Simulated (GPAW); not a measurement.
Runs of GPAW 26.7.0 on TiCrP2. Symmetry: P-3m1, No. 164, trigonal system. Conventional cell: a = 3.453 Å, b = 3.453 Å, c = 5.748 Å, α = 90.00°, β = 90.00°, γ = 120.00°. Around Cr (site symmetry -3m) lie 6 P at 2.40 Å. Ti (site symmetry -3m) has 6 P at 2.51 Å and 2 Cr at 2.87 Å as nearest neighbours. P (site symmetry 3m) is surrounded by 3 Cr at 2.40 Å and 3 Ti at 2.51 Å. The cell comes from a database or a generator and needn't be the stable form of this composition.

```csv
task,level,potentials or basis,k mesh,cutoff (eV),maxiter,band path,band points,convergence,mesh quality,gap on the mesh (eV),pressure (GPa),moment (μB),largest force (eV/Å)
band structure,PBEsol,"PAW data sets generated in the run's folder for this functional, pw",6 × 6 × 3,600,150,"GMKGALHA,LM,KH",60,-,coarse,-,-4.7,2.19,0.09
band structure,r2SCAN,"GPAW PAW data sets (gpaw-data 1.2.1), pw",6 × 6 × 3,600,150,"GMKGALHA,LM,KH",60,-,coarse,-,(a),(c),0.40
single point,PBEsol,"PAW data sets generated in the run's folder for this functional, pw",9 × 9 × 5,600,150,-,-,-,not flagged,none,-4.0,2.41,0.02
single point,LDA,"the program's PAW data sets (release 1.2.1) made for this functional, pw",7 × 7 × 4,450,120,-,-,default,not flagged,none,-9.8,2.03,(b)
band structure,LDA,"the program's PAW data sets (release 1.2.1) made for this functional, pw",6 × 6 × 3,600,150,"GMKGALHA,LM,KH",60,-,coarse,-,-9.6,2.07,0.22
```

Alike in all rows: spin collinear, ferromagnetic start; cell as given; smearing fermi-dirac 0.05 eV.

Fill in the values left out.

(a) 4.6; (b) 0.18; (c) 3.25.

Caveats: some runs use coarse meshes; a cell with one magnetic atom can't hold antiferromagnetic order, which such compounds often take; the PAW data sets were made with another functional, which shifts forces and pressure a little (some runs); the cutoff is short for stress and forces, so pressures can be off by a GPa or more (some runs).

A k mesh can miss the band edges.

A gap of «none» marks a metal or a gap under the smearing width.

Not every run made on this cell is shown here.

Wall times with 4 atoms in the input: LDA single point, 69 s; PBEsol single point, 2 min; LDA band structure, 2.1 min; PBEsol band structure, 2.6 min; r2SCAN band structure, 16 min. They ran on one thread of various Arm Neoverse and Intel Xeon processors. The times give a sense of scale, and aren't a controlled comparison. The hosts were shared with other jobs.
